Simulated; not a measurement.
# Ba2N: a sublattice displacement scan

The task, for Ba2N: map the energy as every Ba atom is pushed off its site.

Program: an electronic-structure code. Level of theory: DFT PBEsol, scalar-relativistic, plane waves, PAW. These are calculated values, not measurements.

**1. The system as given**

Symmetry: R-3m, No. 166, trigonal system. Conventional cell: a = 3.991 Å, b = 3.991 Å, c = 22.079 Å, α = 90.00°, β = 90.00°, γ = 120.00°. Ba (site symmetry 3m) has 3 N at 2.73 Å in its first shell of neighbours. Around N (site symmetry -3m) lie 6 Ba at 2.73 Å.

Structure file:

```cif
data_structure
_symmetry_space_group_name_H-M 'R-3m:H'
_symmetry_Int_Tables_number 166
_cell_length_a 3.9908
_cell_length_b 3.9908
_cell_length_c 22.0790
_cell_angle_alpha 90.000
_cell_angle_beta 90.000
_cell_angle_gamma 120.000
_cell_volume 304.53
loop_
_atom_site_label
_atom_site_type_symbol
_atom_site_symmetry_multiplicity
_atom_site_Wyckoff_symbol
_atom_site_fract_x
_atom_site_fract_y
_atom_site_fract_z
_atom_site_occupancy
Ba1 Ba 6 c 0.33333 0.66667 0.93357 1
N1 N 3 a 0.00000 0.00000 0.00000 1
```

No relaxation comes first: the listed cell is the starting point.

**2. Zero of energy**

Reference values: F = -12105.2943 eV; pressure -0.70 GPa; largest force 0.075 eV/Å; gap on the mesh none (metal). It was computed beforehand with the settings of the runs below.

**3. The scan: a sublattice displacement scan**

Every Ba atom is moved by x along the Cartesian unit vector (-0.535, -0.309, 0.786); the cell and all other atoms stay fixed. Forces below are components along that vector, summed over the moved atoms.

**4. x = -0.100 Å**

The input, input.yaml:

```yaml
crystal:
  lattice:
    - [1.9953990947, 1.1520442045, 7.35967]
    - [-1.9953990947, 1.1520442045, 7.35967]
    - [0.0, -2.3040884089, 7.35967]
  atoms:
    - { symbol: Ba, position: [0.2812101055, 0.2544021147, 0.2544021147] }
    - { symbol: Ba, position: [0.7474101055, 0.7206021147, 0.7206021147] }
    - { symbol: "N", position: [0.0, 0.0, 0.0] }
basis:
  ecutwfc: 420
kpoints:
  mp_grid: { grid: [12, 12, 12] }
hamiltonian:
  xc: pbesol
scf:
  occupations: { method: gaussian, width: 0.15 }
output:
  forces: true
  stress: true
  eigenvalues: true
```

Run with:

```console
$ dft run input.yaml --threads 1 --pin off --max-ram 2560MiB --backend cpu --events-out ev --progress --plain --runs-dir out
```

Log, shortened:

```text
Warning: RAYON_NUM_THREADS=1 ignored (pool sized by the plan → 1); use --threads N
[...]
Pseudopotentials: kind: paw
Pseudopotential: Ba, paw, valence charge 10, recommended cutoff 420 eV (normal), Ba.paw
Pseudopotential: N, paw, valence charge 5, recommended cutoff 420 eV (normal), N.paw
Functional definition: PBEsol
[...]
Crystal: 3 atoms, lattice volume = 101.510 Å³
Basis set: ecut = 420 eV, 1987 PW (Γ), FFT grids on a1−a3, a2−a3, a3, exchange–correlation on 54×54×108 points (8 copies of the dense FFT grid, shifted against one another)
Bands: 17, of which v1, the nominal top of the filled ones, is band 13 counted from 1 (12 counted from 0)
Symmetry: 2 space group operations
Space group: Cm (ITA 8), of the structure as read, at distance tolerance 4.7e-5 Å
k-points: 476 of 1728 (time reversal used)
[...]
SCF iter   1: F=—  HF=-12105.319501 eV  |F-HF|=—  |Δ(HF+E_count)|=         —  Δρ=1.29e-2  dr2=2.77e-1  ethr=1.77e-3  ⟨swp⟩=6.5  Hψ=48297  notcnv=0
[...]
SCF iter   7: F=-12105.276955 eV  HF=-12105.276955 eV  |F-HF|=4.29e-8  |Δ(HF+E_count)|=   3.48e-8  Δρ=5.81e-6  dr2=9.83e-8  ethr=4.00e-10  ⟨swp⟩=4.9  Hψ=42905  notcnv=0
[...]
SCF converged after 7 iterations
Free energy (F): -12105.276955 eV
[...]
E sigma→0 (E₀):  -12105.264828 eV
Entropy (-TS):   -0.024255 eV (-8.085 meV/atom)
Fermi energy:    8.036515 eV
[...]
--- Forces (eV/Å), atoms counted from 1 ---
  atom   1  Ba    -0.02031014    -0.01172606     0.23901750
  atom   2  Ba    -0.06016906    -0.03473862     0.12934302
  atom   3  N      0.08048104     0.04646575    -0.36822360
[...]
--- Stress (GPa, compression-positive) ---
       -1.040947      -0.063504      -0.084390
       -0.063504      -0.967619      -0.048722
       -0.084390      -0.048722       0.160503
  P = ⅓ Tr σ = -0.6160 GPa (-6.160 kbar)
--- Band table (eV; the first three rows and the last of 476) ---
  k-point 0: bands = ["-20.1199", "-19.7588", "-6.5882", "-4.8940", "-4.8855", "-4.7126", "-4.5702", "-4.5632", "-2.9966", "5.1536", "5.9527", "5.9611", "6.5253", "9.6369", "10.1415", "10.4606", "10.4684"]
[...]
```

Run time: 79 s. Hardware: 1 thread of Arm Neoverse V1, shared host; peak memory 0.91 GiB.

**5. At x = 0.075 Å**

input.yaml: that of step 4 with these lines changed.

```diff
@@ -6,4 +6,4 @@
   atoms:
-    - { symbol: Ba, position: [0.2812101055, 0.2544021147, 0.2544021147] }
-    - { symbol: Ba, position: [0.7474101055, 0.7206021147, 0.7206021147] }
+    - { symbol: Ba, position: [0.2561674209, 0.276273414, 0.276273414] }
+    - { symbol: Ba, position: [0.7223674209, 0.742473414, 0.742473414] }
     - { symbol: "N", position: [0.0, 0.0, 0.0] }
@@ -21 +21,5 @@
   eigenvalues: true
+  write_density: true
+  write_potential: true
+  elf: true
+  volumetric_format: npy
```

Run with:

```console
$ dft run input.yaml --threads 1 --pin off --max-ram 2560MiB --backend cpu --events-out ev --progress --plain --runs-dir out
```

Log:

```text
Warning: RAYON_NUM_THREADS=1 ignored (pool sized by the plan → 1); use --threads N
basis.fft_grid_basis auto: the FFT boxes are laid along the combinations [[1, -1, 0], [0, 1, 0], [0, -1, 1]] of the cell's own vectors, 3.991, 7.712 and 3.991 Å long. The dense box has 27×54×27 points. Along the cell's own vectors, as sized, it would have 54×54×54, 4.00 times as many. Of the 2 symmetry operations that the crystal satisfies within crystal.symmetry.tolerance (time reversal apart; of a slab, those that keep its plane) the dense box along the cell's own vectors carries 2, and the one as laid loses 1 of those. basis.fft_grid_basis: typed keeps the cell's own vectors: state it where this run's energies or levels are differenced outside the engine with another run's, or held beside a run that keeps those vectors. Those combinations have planes normal to reciprocal vector 3, as the cell's own vectors have. Each planar average written beside output.write_density, output.write_potential has a row for each plane of the box: 27. The volumetric files lie along those combinations, not along the cell's own vectors: a cube or XSF file states them, and fields.json those of NumPy files.
Engine: dft, aarch64-unknown-linux-gnu
[... 4 set-up lines as earlier in the session ...]
  exchange = pbesol_x
  correlation = pbesol_c
Crystal: 3 atoms, lattice volume = 101.510 Å³
Basis set: ecut = 420 eV, 1987 PW (Γ), FFT grids on a1−a2, a2, −a2+a3, exchange–correlation on 54×108×54 points (8 copies of the dense FFT grid, shifted against one another)
Bands: 17, of which v1, the nominal top of the filled ones, is band 13 counted from 1 (12 counted from 0)
[... 2 set-up lines as earlier in the session ...]
k-points: 476 of 1728 (time reversal used)
Non-local potential: Ba, projectors of the file, l = 0: 3, l = 1: 2, l = 2: 2, l = 3: 2
Non-local potential: N, projectors of the file, l = 0: 2, l = 1: 2, l = 2: 1
PAW form: soft (Blöchl's): semilocal exchange-correlation on the pseudo side does not see the compensation charge
PAW frozen core: Ba, regenerated for the run's functional, and the local potential with it (the file was generated under x = pbe(κ = 0.804, μ = 0.2195149727645171), c = pbe(β = 0.06672455060314922))
PAW frozen core: N, regenerated for the run's functional, and the local potential with it (the file was generated under x = pbe(κ = 0.804, μ = 0.2195149727645171), c = pbe(β = 0.06672455060314922))
PAW one-centre angular grid: Ba, 194 points (default); XC on 64 Gauss nodes
PAW one-centre angular grid: N, 110 points (default); XC on 64 Gauss nodes
Initial density: superposition of atomic densities (neutral atoms: chi_scale 0, normalization atom), corrected by the library's trained network
Initial wavefunctions: pseudopotential atomic-orbital guess
Functional: x = pbesol(κ = 0.804, μ = 0.12345679012345678), c = pbesol(β = 0.046)
SCF iter   1: F=—  HF=-12105.327292 eV  |F-HF|=—  |Δ(HF+E_count)|=         —  Δρ=1.29e-2  dr2=2.78e-1  ethr=1.77e-3  ⟨swp⟩=6.5  Hψ=48261  notcnv=0
preconditioner: auto → Kerker (q_TF=auto, 2.160 Å⁻¹)  [metal: Δε(μ)=0.002 eV  Ē_g=10.915 eV  σ=0.150 eV  W_gap=0.01  n_scr=22 (ndim 8)  ℏωp=16.9 eV  f_vac=0.000  D(μ)=2.22/eV (n_scr^D=16)]
SCF iter   2: F=—  HF=-12105.290250 eV  |F-HF|=—  |Δ(HF+E_count)|=   3.70e-2  Δρ=5.94e-3  dr2=3.30e-2  ethr=1.11e-3  ⟨swp⟩=2.1  Hψ=15717  notcnv=0  defer=13
SCF iter   3: F=—  HF=-12105.284586 eV  |F-HF|=—  |Δ(HF+E_count)|=   5.66e-3  Δρ=1.17e-3  dr2=2.29e-3  ethr=1.32e-4  ⟨swp⟩=2.0  Hψ=9935  notcnv=0  defer=13
SCF iter   4: F=—  HF=-12105.284533 eV  |F-HF|=—  |Δ(HF+E_count)|=   5.24e-5  Δρ=2.66e-4  dr2=1.93e-4  ethr=9.17e-6  ⟨swp⟩=2.6  Hψ=12160  notcnv=0  defer=13
SCF iter   5: F=—  HF=-12105.284534 eV  |F-HF|=—  |Δ(HF+E_count)|=   1.26e-6  Δρ=8.44e-5  dr2=1.32e-5  ethr=7.72e-7  ⟨swp⟩=2.0  Hψ=9298  notcnv=0  defer=13
SCF iter   6: F=—  HF=-12105.284543 eV  |F-HF|=—  |Δ(HF+E_count)|=   8.23e-6  Δρ=2.62e-5  dr2=1.47e-6  ethr=5.29e-8  ⟨swp⟩=2.4  Hψ=11731  notcnv=0  defer=13
SCF iter   7: F=-12105.284543 eV  HF=-12105.284543 eV  |F-HF|=2.54e-8  |Δ(HF+E_count)|=   1.43e-8  Δρ=5.50e-6  dr2=7.37e-8  ethr=4.00e-10  ⟨swp⟩=8.3  Hψ=63334  notcnv=0
SCF 1 converged in 7 iterations: F = -12105.284543 eV  dr2 = 7.37e-8
SCF converged after 7 iterations
Free energy (F): -12105.284543 eV
Harris-Foulkes:  -12105.284543 eV  (|F-HF|=2.54e-8)
Internal energy: -12105.260303 eV  (E = F + TS)
E sigma→0 (E₀):  -12105.272423 eV
Entropy (-TS):   -0.024240 eV (-8.080 meV/atom)
Fermi energy:    8.041138 eV
--- Per-component energies (eV) ---
  E_band       = -105.289356
  E_kinetic    = 465.799711
  E_local      = -1192.543404  (includes V_loc(G=0)·N_el)
  E_nonlocal   = 163.286151
  E_hartree    = 448.978772
  E_xc         = -393.401114
  E_vxc        = -347.531161  (∫ρ·V_xc dr)
  E_paw        = -10402.855867  (= ΣΔE_a)
  E_vpaw       = -92.256126  (= ΣTr[D̂ρ^β])
  E_aug_tail   = 0.000082  (compensation charges beyond the density's cutoff)
  E_ewald      = -1194.855599
  E_core_change = 0.330965  (= ΣΔE_core)
  E_smearing   = -0.024240  (= −TS)
  E_closure    = 0.000000  (closes the sum)
  Σ components = -12105.284543   (vs F -12105.284543, Δ=0.00e0)
--- Forces (eV/Å), atoms counted from 1 ---
  atom   1  Ba     0.04135620     0.02387701    -0.07418010
  atom   2  Ba     0.01891903     0.01092291    -0.20176264
  atom   3  N     -0.06027624    -0.03480051     0.27583025
  max |Σ_I F_I| component: 1.12e-4 eV/Å
--- Stress (GPa, compression-positive) ---
       -1.068514      -0.035661      -0.047574
       -0.035661      -1.027337      -0.027467
       -0.047574      -0.027467       0.139348
  P = ⅓ Tr σ = -0.6522 GPa (-6.522 kbar)
--- Band table (eV; the first three rows and the last of 476) ---
  k-point 0: bands = ["-20.0910", "-19.7906", "-6.5873", "-4.8610", "-4.8549", "-4.7094", "-4.6026", "-4.5973", "-3.0036", "5.1554", "5.9550", "5.9597", "6.5234", "9.6936", "10.0991", "10.4634", "10.4669"]
  k-point 1: bands = ["-20.0811", "-19.7842", "-6.5747", "-4.9691", "-4.8816", "-4.7143", "-4.6832", "-4.6113", "-2.9478", "5.2803", "5.7851", "5.9939", "6.8372", "9.6040", "9.9555", "10.4209", "10.5664"]
  k-point 2: bands = ["-20.0537", "-19.7669", "-6.5529", "-5.2193", "-4.9480", "-4.9214", "-4.6883", "-4.6416", "-2.8598", "5.5035", "5.7623", "6.0881", "7.2964", "9.1842", "9.9842", "10.3387", "10.8247"]
  k-point 475: bands = ["-20.0878", "-19.7942", "-6.5283", "-4.8587", "-4.8527", "-4.8390", "-4.6053", "-4.5999", "-2.9385", "5.0594", "5.9617", "5.9663", "7.3418", "8.4626", "10.1677", "10.5423", "10.5485"]
```

Run time: 1.9 min. Hardware: 1 thread of Arm Neoverse V1, shared host; peak memory 0.91 GiB.

The maps below are laid out on this run's own conventional cell (a, b, c = 6.912, 3.991, 7.712 Å).

Density in a lattice plane of the grid's cell (edges 6.91 and 7.71 Å, at 0.000 of the third edge), which holds Ba and N.

Values in e/Å³, 12 rows by 10 columns:
```
1.34 0.35 0.49 0.98 0.45 0.08 0.04 0.05 0.14 0.77
0.17 0.38 1.25 0.86 0.91 0.08 0.03 0.04 0.09 0.17
0.07 0.68 1.03 1.16 0.55 0.04 0.02 0.04 0.05 0.05
0.05 0.35 0.92 0.59 0.10 0.03 0.03 0.03 0.03 0.03
0.03 0.07 0.10 0.06 0.03 0.03 0.03 0.03 0.03 0.03
0.03 0.03 0.03 0.03 0.03 0.03 0.03 0.03 0.03 0.03
0.03 0.03 0.03 0.03 0.03 0.03 0.03 0.05 0.07 0.05
0.04 0.03 0.03 0.03 0.02 0.03 0.10 0.47 0.63 0.19
0.05 0.05 0.04 0.03 0.02 0.05 0.65 1.19 1.31 0.44
0.16 0.17 0.09 0.04 0.03 0.11 1.19 0.49 1.29 0.30
1.35 0.78 0.14 0.04 0.04 0.11 0.76 1.24 0.54 0.34
3.46 1.18 0.15 0.10 0.09 0.07 0.13 0.15 0.15 1.17
```
Columns run along the first of these edges and rows up along the second, over one cell in 10 and 12 even steps from the bottom left corner. Atoms in the plane (fractional): Ba at (0.72, 0.19), Ba at (0.26, 0.79), N at (0.00, 0.00).

ELF in the same plane.

Values, 12 rows by 10 columns:
```
0.81 0.43 0.56 0.88 0.65 0.06 0.05 0.07 0.46 0.81
0.41 0.40 0.60 0.20 0.86 0.10 0.03 0.05 0.19 0.53
0.07 0.79 0.32 0.48 0.81 0.06 0.03 0.03 0.06 0.14
0.07 0.68 0.84 0.80 0.27 0.08 0.09 0.06 0.08 0.11
0.10 0.12 0.19 0.12 0.16 0.43 0.37 0.31 0.37 0.35
0.30 0.18 0.16 0.31 0.59 0.69 0.60 0.39 0.27 0.29
0.15 0.34 0.33 0.32 0.41 0.45 0.17 0.10 0.12 0.09
0.06 0.11 0.07 0.06 0.09 0.08 0.27 0.73 0.79 0.47
0.07 0.13 0.05 0.03 0.02 0.09 0.85 0.51 0.65 0.68
0.46 0.51 0.16 0.04 0.03 0.22 0.87 0.02 0.66 0.32
0.82 0.81 0.45 0.07 0.05 0.11 0.81 0.87 0.60 0.44
0.01 0.82 0.25 0.11 0.08 0.04 0.17 0.22 0.21 0.81
```
Columns run along the first of these edges and rows up along the second, over one cell in 10 and 12 even steps from the bottom left corner. Atoms in the plane (fractional): Ba at (0.72, 0.19), Ba at (0.26, 0.79), N at (0.00, 0.00).

Both are smooth fields of the valence electrons: close to the nuclei they are not physical.

Maxima of ELF outside the ion cores: 0.83 in the shell around N, 0.7 Å from N; 0.69 between the atoms, 3.1 Å from Ba.

**6. x = -0.050 Å**

The input, input.yaml:

```yaml
crystal:
  lattice:
    - [1.9953990947, 1.1520442045, 7.35967]
    - [-1.9953990947, 1.1520442045, 7.35967]
    - [0.0, -2.3040884089, 7.35967]
  atoms:
    - { symbol: Ba, position: [0.2740550527, 0.2606510574, 0.2606510574] }
    - { symbol: Ba, position: [0.7402550527, 0.7268510574, 0.7268510574] }
    - { symbol: "N", position: [0.0, 0.0, 0.0] }
basis:
  ecutwfc: 420
kpoints:
  mp_grid: { grid: [12, 12, 12] }
hamiltonian:
  xc: pbesol
scf:
  occupations: { method: gaussian, width: 0.15 }
output:
  forces: true
  stress: true
  eigenvalues: true
```

Run with:

```console
$ dft run input.yaml --threads 1 --pin off --max-ram 2560MiB --backend cpu --events-out ev --progress --plain --runs-dir out
```

Log, shortened:

```text
[...]
SCF converged after 7 iterations
Free energy (F): -12105.289957 eV
[...]
E sigma→0 (E₀):  -12105.277846 eV
Entropy (-TS):   -0.024222 eV (-8.074 meV/atom)
Fermi energy:    8.044475 eV
[...]
--- Forces (eV/Å), atoms counted from 1 ---
  atom   1  Ba    -0.01508726    -0.00871063     0.16208842
  atom   2  Ba    -0.02506279    -0.01447001     0.02173270
  atom   3  N      0.04015052     0.02318091    -0.18373723
[...]
--- Stress (GPa, compression-positive) ---
       -1.088213      -0.015830      -0.021173
       -0.015830      -1.069933      -0.012224
       -0.021173      -0.012224       0.124192
  P = ⅓ Tr σ = -0.6780 GPa (-6.780 kbar)
--- Band table (eV; the first three rows and the last of 476) ---
  k-point 0: bands = ["-20.0656", "-19.8181", "-6.5866", "-4.8303", "-4.8267", "-4.7071", "-4.6321", "-4.6289", "-3.0087", "5.1567", "5.9567", "5.9588", "6.5220", "9.7451", "10.0570", "10.4654", "10.4667"]
[...]
```

It took 79 s on 1 thread of Arm Neoverse V1, shared host; peak memory 0.91 GiB.

[end of part 1 of 2]
